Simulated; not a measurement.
# CH6GeO3: single points with varied inputs

How do the results and run time of CH6GeO3 respond when the settings are drawn wide?

The runs use an electronic-structure code, Gaussian basis; the settings change from run to run.

### 1 The geometry

An earlier PBE0-D4 in a triple-zeta def2 set relaxation fixed the geometry.

11 atoms, charge 0, spin multiplicity 1.

Atoms are counted from 1 here; the program's logs count them from 0.

Bond lengths: C1–O2 1.411 Å, C1–H6 1.092 Å, C1–H7 1.096 Å, C1–H8 1.097 Å, O2–Ge3 1.769 Å, Ge3–O4 1.761 Å, Ge3–O5 1.763 Å, Ge3–H9 1.529 Å, O4–H10 0.961 Å, O5–H11 0.961 Å. Angles: O2–C1–H6 107.9°, O2–C1–H7 111.8°, O2–C1–H8 112.0°, H6–C1–H7 108.4°, H6–C1–H8 108.1°, H7–C1–H8 108.4°, C1–O2–Ge3 120.1°, O2–Ge3–O4 102.8°, O2–Ge3–O5 111.8°, O2–Ge3–H9 112.7°, O4–Ge3–O5 109.2°, O4–Ge3–H9 114.6°, O5–Ge3–H9 106.0°, Ge3–O4–H10 110.6°, Ge3–O5–H11 112.3°.

Coordinates:

```csv
atom,x (Å),y (Å),z (Å)
C1,-0.8765,1.1798,0.9874
O2,-0.2782,0.8172,-0.2379
Ge3,0.8046,-0.5792,-0.3168
O4,1.2755,-0.6110,-2.0133
O5,-0.0326,-2.0782,0.0818
H6,-1.4734,2.0781,0.8169
H7,-1.5364,0.3921,1.3676
H8,-0.1298,1.4089,1.7582
H9,1.9719,-0.4757,0.6654
H10,0.9611,0.1760,-2.4671
H11,-0.6211,-2.3649,-0.6216
```

### 2 B2GP-PLYP/ANO-RCC-VTZP

This run has multiplicity 3, atoms shaken by 0.08 Å.

Contents of in.yaml:

```yaml
crystal:
  periodic: [false, false, false]
  atoms:
    - {symbol: C, position_ang: [-0.822104, 1.143926, 0.842512]}
    - {symbol: O, position_ang: [-0.345368, 0.754428, -0.153804]}
    - {symbol: Ge, position_ang: [0.797164, -0.592027, -0.453897]}
    - {symbol: O, position_ang: [1.259534, -0.566626, -2.010521]}
    - {symbol: O, position_ang: [0.014589, -2.053503, 0.156227]}
    - {symbol: H, position_ang: [-1.569835, 2.010290, 0.929165]}
    - {symbol: H, position_ang: [-1.532648, 0.344383, 1.272071]}
    - {symbol: H, position_ang: [-0.056253, 1.306441, 1.776555]}
    - {symbol: H, position_ang: [1.962985, -0.432960, 0.673385]}
    - {symbol: H, position_ang: [0.843346, 0.162659, -2.441695]}
    - {symbol: H, position_ang: [-0.541366, -2.342070, -0.697266]}
basis:
  gaussian: {orbitals: ANO-RCC-VTZP}
magnetization: {spin_polarized: true, initial_magnetization: 2}
hamiltonian: {xc: {name: B2GP-PLYP}}
output: {forces: true}
```

Launch:

```
> dft run in.yaml --threads 4 --pin off --events-out ev --progress --plain --max-ram 10444MiB
```

Output:

```text
Functional definition: B2GP-PLYP
  name "B2GP-PLYP"
  cite "Karton, Tarnopolsky, Lamère, Schatz & Martin, J. Phys. Chem. A 112, 12868 (2008) doi:10.1021/jp801805p"
  cite "Becke, Phys. Rev. A 38, 3098 (1988) doi:10.1103/PhysRevA.38.3098"
  cite "Lee, Yang & Parr, Phys. Rev. B 37, 785 (1988) doi:10.1103/PhysRevB.37.785"
  parameter a = 0.65
  parameter c = 0.36
  exchange = (1 - a)*b88_x + a*exact_x
  correlation = (1 - c)*lyp_c + c*(mp2_os + mp2_ss)
1472 factors; integrals over basis functions are off by at most 1.1e-3 eV
mean field evaluation 1: about -64346.4830 eV, gradient 4.9e1 eV
mean field evaluation 2: about -64346.5989 eV, gradient 4.9e1 eV
mean field evaluation 4: about -64354.7809 eV, gradient 7.3e0 eV
mean field evaluation 8: about -64355.1256 eV, gradient 6.6e-1 eV
mean field evaluation 16: about -64355.1497 eV, gradient 4.2e-2 eV
mean field evaluation 32: about -64355.1499 eV, gradient 1.3e-3 eV
mean field evaluation 64: about -64355.1407 eV, gradient 7.0e-1 eV
mean field -64355.14994302 eV, -2365.0081389186 hartree, gradient 6.9e-6 eV, S^2 2.017735; 7 other end points of the search recorded, 0 dependent functions left out
13 core orbitals not correlated: weight in the atoms' cores, before any rotation towards them, 1.000 or more for the frozen orbitals, at most 0.000 for the correlated occupied ones
reference -64355.15007690 eV, -2365.0081438385 hartree; 22, 20 occupied and 212, 214 virtual orbitals, 1472 factors
second order -43.70835335 eV of doubles, -0.00000000 eV of singles
the calculation of the forces begins
Total energy: -64370.88508410 eV, -2365.5863946877 hartree
Relativity: scalar
Atom 0 at    -0.822104     1.143926     0.842512 Å, force    -3.425160     5.627819    11.506814 eV/Å
Atom 1 at    -0.345368     0.754428    -0.153804 Å, force     1.323721     0.073602    -8.258098 eV/Å
Atom 2 at     0.797164    -0.592027    -0.453897 Å, force     2.129189    -3.451043     5.084928 eV/Å
Atom 3 at     1.259534    -0.566626    -2.010521 Å, force     2.215743    -0.391746    -4.128035 eV/Å
Atom 4 at     0.014589    -2.053503     0.156227 Å, force    -1.756021    -1.126084    -2.285452 eV/Å
Atom 5 at    -1.569835     2.010290     0.929165 Å, force     0.862624    -0.891402    -1.116016 eV/Å
Atom 6 at    -1.532648     0.344383     1.272071 Å, force     0.121486    -0.595244     0.332415 eV/Å
Atom 7 at    -0.056253     1.306441     1.776555 Å, force    -1.420739    -0.935601    -1.514015 eV/Å
Atom 8 at     1.962985    -0.432960     0.673385 Å, force    -0.749396     0.293484    -0.850802 eV/Å
Atom 9 at     0.843346     0.162659    -2.441695 Å, force    -0.508364     0.891051    -1.201284 eV/Å
Atom 10 at    -0.541366    -2.342070    -0.697266 Å, force     1.206919     0.505162     2.429546 eV/Å
Dipole moment:    -0.268965     1.112332     0.807925 e Å
```

Wall time 2.1 min (4 threads of Arm Neoverse V1, shared host); peak memory 1.5 GiB.

Largest force 13.259 eV/Å, dipole 6.73 D, ⟨S²⟩ 2.018.

### 3 B3LYP/def2-mTZVP

Options: D3(BJ) with three-body dispersion, the search for lower states set to full.

Contents of in.yaml:

```yaml
crystal:
  periodic: [false, false, false]
  atoms:
    - {symbol: C, position_ang: [-0.876496, 1.179828, 0.987364]}
    - {symbol: O, position_ang: [-0.278151, 0.817237, -0.237924]}
    - {symbol: Ge, position_ang: [0.804607, -0.579215, -0.316766]}
    - {symbol: O, position_ang: [1.275490, -0.611012, -2.013306]}
    - {symbol: O, position_ang: [-0.032558, -2.078222, 0.081810]}
    - {symbol: H, position_ang: [-1.473410, 2.078096, 0.816941]}
    - {symbol: H, position_ang: [-1.536366, 0.392102, 1.367598]}
    - {symbol: H, position_ang: [-0.129841, 1.408878, 1.758245]}
    - {symbol: H, position_ang: [1.971937, -0.475701, 0.665360]}
    - {symbol: H, position_ang: [0.961150, 0.176020, -2.467098]}
    - {symbol: H, position_ang: [-0.621062, -2.364910, -0.621624]}
basis:
  gaussian: {orbitals: def2-mTZVP}
hamiltonian: {xc: {name: B3LYP}, dispersion: d3bjatm}
scf: {lower_state_search: full}
output: {forces: true}
```

Launched as before.

Output:

```text
Functional definition: B3LYP
  name "B3LYP"
  cite "Stephens, Devlin, Chabalowski & Frisch, J. Phys. Chem. 98, 11623 (1994) doi:10.1021/j100096a001"
  cite "Becke, Phys. Rev. A 38, 3098 (1988) doi:10.1103/PhysRevA.38.3098"
  cite "Lee, Yang & Parr, Phys. Rev. B 37, 785 (1988) doi:10.1103/PhysRevB.37.785"
  cite "Vosko, Wilk & Nusair, Can. J. Phys. 58, 1200 (1980) doi:10.1139/p80-159"
  parameter a0 = 0.2
  parameter ax = 0.72
  parameter ac = 0.81
  exchange = (1 - a0 - ax)*slater_x + ax*b88_x + a0*exact_x
  correlation = (1 - ac)*vwn_rpa_c + ac*lyp_c
1288 factors; their error is unknown
mean field evaluation 1: about -63784.6122 eV, gradient 9.7e1 eV
mean field evaluation 2: about -63753.4387 eV, gradient 1.6e2 eV
mean field evaluation 4: about -63799.5255 eV, gradient 7.0e0 eV
mean field evaluation 8: about -63799.7624 eV, gradient 3.7e-1 eV
mean field evaluation 16: about -63799.7626 eV, gradient 5.0e-5 eV
mean field -63799.76261951 eV, -2344.5980312348 hartree, gradient 5.0e-5 eV, S^2 0.000000; 0 other end points of the search recorded, 0 dependent functions left out
the calculation of the forces begins
reference -63799.76289931 eV, -2344.5980415172 hartree; 34, 34 occupied and 111, 111 virtual orbitals, 1288 factors
Total energy: -63800.09831906 eV, -2344.6103679657 hartree
Atom 0 at    -0.876496     1.179828     0.987364 Å, force    -0.216859     0.144481     0.364883 eV/Å
Atom 1 at    -0.278151     0.817237    -0.237924 Å, force    -0.019500     0.173327    -0.326057 eV/Å
Atom 2 at     0.804607    -0.579215    -0.316766 Å, force     0.299740     0.059577     0.268183 eV/Å
Atom 3 at     1.275490    -0.611012    -2.013306 Å, force     0.197812    -0.228087    -0.221729 eV/Å
Atom 4 at    -0.032558    -2.078222     0.081810 Å, force     0.015833    -0.244592     0.306739 eV/Å
Atom 5 at    -1.473410     2.078096     0.816941 Å, force     0.017536    -0.033544     0.021438 eV/Å
Atom 6 at    -1.536366     0.392102     1.367598 Å, force     0.017784     0.031978    -0.001763 eV/Å
Atom 7 at    -0.129841     1.408878     1.758245 Å, force    -0.028849    -0.001576    -0.009967 eV/Å
Atom 8 at     1.971937    -0.475701     0.665360 Å, force     0.019941    -0.010559     0.022327 eV/Å
Atom 9 at     0.961150     0.176020    -2.467098 Å, force    -0.085096     0.248625    -0.207427 eV/Å
Atom 10 at    -0.621062    -2.364910    -0.621624 Å, force    -0.218343    -0.139629    -0.216627 eV/Å
Dipole moment:    -0.177761     0.257035     0.078723 e Å
```

Run time: 2.6 s. Hardware: 4 threads of Arm Neoverse V1, shared host.

Largest force 0.448 eV/Å, dipole 1.55 D.

### 4 r2SCAN50/def2-mTZVP

Options: D4 dispersion.

Edit in.yaml of step 3 so:

```diff
@@ -16,4 +16,2 @@
   gaussian: {orbitals: def2-mTZVP}
-hamiltonian: {xc: {name: B3LYP}, dispersion: d3bjatm}
-scf: {lower_state_search: full}
-output: {forces: true}
+hamiltonian: {xc: {name: r2SCAN50}, dispersion: d4}
```

The command is unchanged.

Output:

```text
Functional definition: r2SCAN50
  name "r2SCAN50"
  cite "Bursch, Neugebauer, Ehlert & Grimme, J. Chem. Phys. 156, 134105 (2022) doi:10.1063/5.0086040"
  cite "Furness, Kaplan, Ning, Perdew & Sun, J. Phys. Chem. Lett. 11, 8208 (2020) doi:10.1021/acs.jpclett.0c02405"
  cite "Furness, Kaplan, Ning, Perdew & Sun, J. Phys. Chem. Lett. 11, 9248 (2020) doi:10.1021/acs.jpclett.0c03077"
  parent r2scan
  parameter a = 0.5
  parameter k0 = 0.174
  parameter k1 = 0.065
  parameter a1 = 4.9479
  exchange = (1 - a)*r2scan_x(k0 = k0, k1 = k1, a1 = a1) + a*exact_x
  correlation = r2scan_c
1426 factors; their error is unknown
mean field evaluation 1: about -63782.8233 eV, gradient 7.1e1 eV
mean field evaluation 2: about -63780.9283 eV, gradient 8.0e1 eV
mean field evaluation 4: about -63791.0252 eV, gradient 1.9e0 eV
mean field evaluation 8: about -63791.0314 eV, gradient 1.3e-1 eV
mean field evaluation 16: about -63791.4589 eV, gradient 4.5e-4 eV
mean field -63791.45892077 eV, -2344.2928759345 hartree, gradient 1.9e-5 eV, S^2 0.000000; 0 other end points of the search recorded, 0 dependent functions left out
reference -63791.45892751 eV, -2344.2928761821 hartree; 34, 34 occupied and 111, 111 virtual orbitals, 1426 factors
Total energy: -63791.52446641 eV, -2344.2952846924 hartree
```

Run time: 3.7 s. Hardware: 4 threads of Arm Neoverse V1, shared host.

### 5 revPBE/def2-TZVPP

Options: charge +1, multiplicity 2, atoms shaken by 0.03 Å.

Contents of in.yaml:

```yaml
crystal:
  periodic: [false, false, false]
  atoms:
    - {symbol: C, position_ang: [-0.853333, 1.143285, 1.025048]}
    - {symbol: O, position_ang: [-0.277596, 0.834958, -0.260160]}
    - {symbol: Ge, position_ang: [0.863299, -0.597104, -0.336145]}
    - {symbol: O, position_ang: [1.242377, -0.605064, -2.008694]}
    - {symbol: O, position_ang: [-0.081681, -2.067093, 0.056580]}
    - {symbol: H, position_ang: [-1.451910, 2.053129, 0.830747]}
    - {symbol: H, position_ang: [-1.549306, 0.416568, 1.372468]}
    - {symbol: H, position_ang: [-0.130598, 1.389943, 1.757682]}
    - {symbol: H, position_ang: [1.954821, -0.462316, 0.649954]}
    - {symbol: H, position_ang: [0.955337, 0.162087, -2.466853]}
    - {symbol: H, position_ang: [-0.693284, -2.392339, -0.645750]}
basis:
  gaussian: {orbitals: def2-TZVPP}
total_charge: 1
magnetization: {spin_polarized: true, initial_magnetization: 1}
hamiltonian: {xc: {name: revPBE}}
```

Launched as before.

Output:

```text
Functional definition: revPBE
  name "revPBE"
  cite "Zhang & Yang, Phys. Rev. Lett. 80, 890 (1998) doi:10.1103/PhysRevLett.80.890"
  cite "Perdew, Burke & Ernzerhof, Phys. Rev. Lett. 77, 3865 (1996) doi:10.1103/PhysRevLett.77.3865"
  parameter kappa = 1.245
  parameter beta = 0.06672455060314922
  exchange = pbe_x(kappa = kappa, mu = beta*pi^2/3)
  correlation = pbe_c(beta = beta)
1345 factors; their error is unknown
mean field evaluation 1: about -63747.4590 eV, gradient 9.8e1 eV
mean field evaluation 2: about -63510.3455 eV, gradient 2.3e2 eV
mean field evaluation 4: about -63764.6779 eV, gradient 6.8e1 eV
mean field evaluation 8: about -63777.0776 eV, gradient 3.0e1 eV
mean field evaluation 16: about -63782.4915 eV, gradient 1.3e-1 eV
mean field evaluation 32: about -63780.6168 eV, gradient 1.7e1 eV
mean field evaluation 64: about -63782.1936 eV, gradient 1.4e-4 eV
mean field -63782.46740952 eV, -2343.9624439907 hartree, gradient 2.6e-5 eV, S^2 0.753302; 8 other end points of the search recorded, 0 dependent functions left out
reference -63782.46745724 eV, -2343.9624457444 hartree; 34, 33 occupied and 222, 223 virtual orbitals, 1345 factors
Total energy: -63782.46745724 eV, -2343.9624457444 hartree
```

Run time: 21 s. Hardware: 4 threads of Arm Neoverse V1, shared host; peak memory 0.84 GiB.

⟨S²⟩ 0.753.

### 6 HF/def2-mTZVP

Contents of in.yaml:

```yaml
crystal:
  periodic: [false, false, false]
  atoms:
    - {symbol: C, position_ang: [-0.876496, 1.179828, 0.987364]}
    - {symbol: O, position_ang: [-0.278151, 0.817237, -0.237924]}
    - {symbol: Ge, position_ang: [0.804607, -0.579215, -0.316766]}
    - {symbol: O, position_ang: [1.275490, -0.611012, -2.013306]}
    - {symbol: O, position_ang: [-0.032558, -2.078222, 0.081810]}
    - {symbol: H, position_ang: [-1.473410, 2.078096, 0.816941]}
    - {symbol: H, position_ang: [-1.536366, 0.392102, 1.367598]}
    - {symbol: H, position_ang: [-0.129841, 1.408878, 1.758245]}
    - {symbol: H, position_ang: [1.971937, -0.475701, 0.665360]}
    - {symbol: H, position_ang: [0.961150, 0.176020, -2.467098]}
    - {symbol: H, position_ang: [-0.621062, -2.364910, -0.621624]}
basis:
  gaussian: {orbitals: def2-mTZVP}
hamiltonian: {xc: {name: HF}}
output: {forces: true}
```

The command is unchanged.

Output:

```text
Functional definition: HF
  name "HF"
  cite "Fock, Z. Phys. 61, 126 (1930) doi:10.1007/BF01340294"
  parent pbe
  exchange = exact_x
  correlation = 0
1366 factors; integrals over basis functions are off by at most 1.0e-3 eV
mean field evaluation 1: about -63709.1997 eV, gradient 5.6e1 eV
mean field evaluation 2: about -63709.2572 eV, gradient 5.6e1 eV
mean field evaluation 4: about -63714.7655 eV, gradient 3.8e0 eV
mean field evaluation 8: about -63714.8108 eV, gradient 2.5e-4 eV
mean field -63714.81081224 eV, -2341.4761098998 hartree, gradient 1.6e-5 eV, S^2 0.000000; 0 other end points of the search recorded, 0 dependent functions left out
the calculation of the forces begins
reference -63714.81081224 eV, -2341.4761098998 hartree; 34, 34 occupied and 111, 111 virtual orbitals, 1366 factors
Total energy: -63714.81081224 eV, -2341.4761098998 hartree
Atom 0 at    -0.876496     1.179828     0.987364 Å, force    -0.196584     0.212010     0.075578 eV/Å
Atom 1 at    -0.278151     0.817237    -0.237924 Å, force     0.286103    -0.526795     0.422160 eV/Å
Atom 2 at     0.804607    -0.579215    -0.316766 Å, force    -0.190071    -0.063578    -0.215127 eV/Å
Atom 3 at     1.275490    -0.611012    -2.013306 Å, force    -0.485140     0.793647     0.187654 eV/Å
Atom 4 at    -0.032558    -2.078222     0.081810 Å, force    -0.320801     0.312298    -0.891260 eV/Å
Atom 5 at    -1.473410     2.078096     0.816941 Å, force     0.215555    -0.338060     0.087990 eV/Å
Atom 6 at    -1.536366     0.392102     1.367598 Å, force     0.260343     0.281020    -0.167778 eV/Å
Atom 7 at    -0.129841     1.408878     1.758245 Å, force    -0.250101    -0.096697    -0.310594 eV/Å
Atom 8 at     1.971937    -0.475701     0.665360 Å, force    -0.114528     0.038160    -0.125940 eV/Å
Atom 9 at     0.961150     0.176020    -2.467098 Å, force     0.332258    -0.730035     0.257641 eV/Å
Atom 10 at    -0.621062    -2.364910    -0.621624 Å, force     0.462967     0.118029     0.679676 eV/Å
Dipole moment:    -0.182742     0.281858     0.100763 e Å
```

Wall time 1.7 s (4 threads of Arm Neoverse V1, shared host).

Largest force 0.997 eV/Å, dipole 1.68 D.

### 7 SVWN5/cc-pVDZ

Options: atoms shaken by 0.15 Å, finite nuclei, high accuracy.

Contents of in.yaml:

```yaml
crystal:
  periodic: [false, false, false]
  atoms:
    - {symbol: C, position_ang: [-0.704080, 1.455835, 0.808085]}
    - {symbol: O, position_ang: [-0.381861, 0.874677, -0.141543]}
    - {symbol: Ge, position_ang: [1.048595, -0.788402, -0.313230]}
    - {symbol: O, position_ang: [1.476734, -0.318548, -1.891533]}
    - {symbol: O, position_ang: [-0.153041, -2.313232, 0.028515]}
    - {symbol: H, position_ang: [-1.374956, 2.142789, 1.211128]}
    - {symbol: H, position_ang: [-1.554181, 0.552539, 1.230997]}
    - {symbol: H, position_ang: [0.029447, 1.396015, 1.839554]}
    - {symbol: H, position_ang: [2.016003, -0.535414, 0.768326]}
    - {symbol: H, position_ang: [1.050417, 0.131275, -2.381227]}
    - {symbol: H, position_ang: [-0.415188, -2.085103, -0.702392]}
basis:
  gaussian: {orbitals: cc-pVDZ, nuclear_model: gaussian}
hamiltonian: {xc: {name: SVWN5}}
accuracy: high
output: {forces: true}
```

Launched as before.

Output:

```text
Functional definition: SVWN5
  name "SVWN5"
  cite "Dirac, Proc. Camb. Phil. Soc. 26, 376 (1930) doi:10.1017/S0305004100016108"
  cite "Slater, Phys. Rev. 81, 385 (1951) doi:10.1103/PhysRev.81.385"
  cite "Vosko, Wilk & Nusair, Can. J. Phys. 58, 1200 (1980) doi:10.1139/p80-159"
  exchange = slater_x
  correlation = vwn5_c
2609 factors; integrals over basis functions are off by at most 4.4e-9 eV
mean field evaluation 1: about -63625.1286 eV, gradient 1.0e2 eV
mean field evaluation 2: about -63458.6712 eV, gradient 2.6e2 eV
mean field evaluation 4: about -63640.8465 eV, gradient 5.1e1 eV
mean field evaluation 8: about -63646.3082 eV, gradient 1.2e0 eV
mean field evaluation 16: about -63646.3044 eV, gradient 2.3e-4 eV
mean field -63646.30440556 eV, -2338.9585458899 hartree, gradient 6.8e-8 eV, S^2 0.000000; 1 other end points of the search recorded, 0 dependent functions left out
the calculation of the forces begins
reference -63646.30440915 eV, -2338.9585460216 hartree; 34, 34 occupied and 79, 79 virtual orbitals, 2609 factors
Total energy: -63646.30440915 eV, -2338.9585460216 hartree
Atom 0 at    -0.704080     1.455835     0.808085 Å, force    -2.795237    -1.511005    15.613421 eV/Å
Atom 1 at    -0.381861     0.874677    -0.141543 Å, force     7.118668    -5.933109   -14.617416 eV/Å
Atom 2 at     1.048595    -0.788402    -0.313230 Å, force    -4.934886     1.041979     1.941080 eV/Å
Atom 3 at     1.476734    -0.318548    -1.891533 Å, force    10.776179   -10.734240    10.052750 eV/Å
Atom 4 at    -0.153041    -2.313232     0.028515 Å, force     7.744609    -1.479631    12.784343 eV/Å
Atom 5 at    -1.374956     2.142789     1.211128 Å, force    -1.859798     3.310210    -1.199648 eV/Å
Atom 6 at    -1.554181     0.552539     1.230997 Å, force     0.237438     1.408858     1.477334 eV/Å
Atom 7 at     0.029447     1.396015     1.839554 Å, force    -0.621684     0.435783    -1.660754 eV/Å
Atom 8 at     2.016003    -0.535414     0.768326 Å, force     1.047566     0.002222     0.746343 eV/Å
Atom 9 at     1.050417     0.131275    -2.381227 Å, force   -10.186450    10.373211   -10.985647 eV/Å
Atom 10 at    -0.415188    -2.085103    -0.702392 Å, force    -6.526403     3.085724   -14.151808 eV/Å
Dipole moment:     0.465050    -0.101104    -0.456409 e Å
```

Wall time 4.3 s (4 threads of Arm Neoverse V1, shared host).

Largest force 18.232 eV/Å, dipole 3.17 D.

(Continued in part 2 of 2.)
